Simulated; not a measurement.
# Si7Ge: other elements on the same sites

Aim: put other elements on the sites of Si7Ge (Ge → C, Si → Sn), relax each crystal within the symmetry of the start, and see how size, gap and stability follow.

Program: an electronic-structure code. Level of theory: DFT r2SCAN, scalar-relativistic, plane waves, PAW. These are calculated values, not measurements.

1 further run of the same task is left out (set aside as unsound or not needed).

### 1 Starting point

It takes space group P-43m (No. 215, cubic). Conventional cell: a = 5.468 Å, b = 5.468 Å, c = 5.468 Å, α = 90.00°, β = 90.00°, γ = 90.00°. Si (site symmetry 3m) is surrounded by 3 Si at 2.36 Å and 1 Ge at 2.39 Å. Si (site symmetry -42m) is surrounded by 4 Si at 2.36 Å. Ge (site symmetry -43m) is surrounded by 4 Si at 2.39 Å.

Coordinates:

```
Si Ge
1.0
     5.46797    0.00000    0.00000
     0.00000    5.46797    0.00000
     0.00000    0.00000    5.46797
Si Ge
7 1
Direct
  0.25243 0.25243 0.25243
  0.00000 0.50000 0.50000
  0.50000 0.50000 0.00000
  0.50000 0.00000 0.50000
  0.74757 0.25243 0.74757
  0.74757 0.74757 0.25243
  0.25243 0.74757 0.74757
  0.00000 0.00000 0.00000
```

It goes back to an entry of the Materials Project, which need not be the stable form.

It is the result of an earlier relaxation at this level (volume 20.44 Å³/atom; gap on the mesh: 0.59 eV).

### 2 Swap Ge → C, Si → Sn

The start of Sn7C: fractional positions of relaxed Si7Ge, cell scaled by 1.109, a guess from tabulated radii.

### 3 Probe: one point at the start (Sn7C)

input.yaml reads:

```yaml
crystal:
  lattice:
    - [6.0661151106, 0.0, 0.0]
    - [0.0, 6.0661151106, 0.0]
    - [0.0, 0.0, 6.0661151106]
  atoms:
    - { symbol: Sn, position: [0.2524307582, 0.2524307582, 0.2524307582] }
    - { symbol: Sn, position: [0.0, 0.5, 0.5] }
    - { symbol: Sn, position: [0.5, 0.5, 0.0] }
    - { symbol: Sn, position: [0.5, 0.0, 0.5] }
    - { symbol: Sn, position: [0.7475692418, 0.2524307582, 0.7475692418] }
    - { symbol: Sn, position: [0.7475692418, 0.7475692418, 0.2524307582] }
    - { symbol: Sn, position: [0.2524307582, 0.7475692418, 0.7475692418] }
    - { symbol: C, position: [0.0, 0.0, 0.0] }
basis:
  ecutwfc: 500
kpoints:
  mp_grid: { grid: [4, 4, 4] }
hamiltonian:
  xc: r2scan
scf:
  occupations: { method: gaussian, width: 0.1 }
output:
  forces: true
  stress: true
  eigenvalues: true
```

On the command line:

```console
dft run input.yaml --threads 2 --pin off --max-ram 5120MiB --backend cpu --events-out ev --progress --plain --runs-dir out
```

Output, shortened:

```text
[...]
SCF converged after 7 iterations
Free energy (F): -42515.635332 eV
[...]
E sigma→0 (E₀):  -42515.634094 eV
Entropy (-TS):   -0.002475 eV (-0.309 meV/atom)
Fermi energy:    8.933818 eV
[...]
--- Forces (eV/Å), atoms counted from 1 ---
  atom   1  Sn    -1.94337278    -1.94337278    -1.94337278
  atom   2  Sn    -0.00000000    -0.00000000     0.00000000
  atom   3  Sn    -0.00000000    -0.00000000     0.00000000
  atom   4  Sn    -0.00000000     0.00000000    -0.00000000
  atom   5  Sn     1.94337278    -1.94337278     1.94337278
  atom   6  Sn     1.94337278     1.94337278    -1.94337278
  atom   7  Sn    -1.94337278     1.94337278     1.94337278
  atom   8  C     -0.00000000     0.00000000    -0.00000000
[...]
--- Stress (GPa, compression-positive) ---
        8.970447      -0.000000      -0.000000
        0.000000       8.970447       0.000000
       -0.000000      -0.000000       8.970447
  P = ⅓ Tr σ = 8.9704 GPa (89.704 kbar)
--- Band table (eV; the first three rows and the last of 10) ---
[...]
```

Wall time 8.3 s (2 threads of Oxide Virtual Turin-like (Zen 5), shared host); peak memory 0.85 GiB.

The probe gives pressure 9.0 GPa, largest force 3.37 eV/Å, gap on this mesh none (metal). With stress or forces this large, a rough relaxation on a coarse mesh goes ahead of the careful one.

(Part 1 of 3 ends here.)
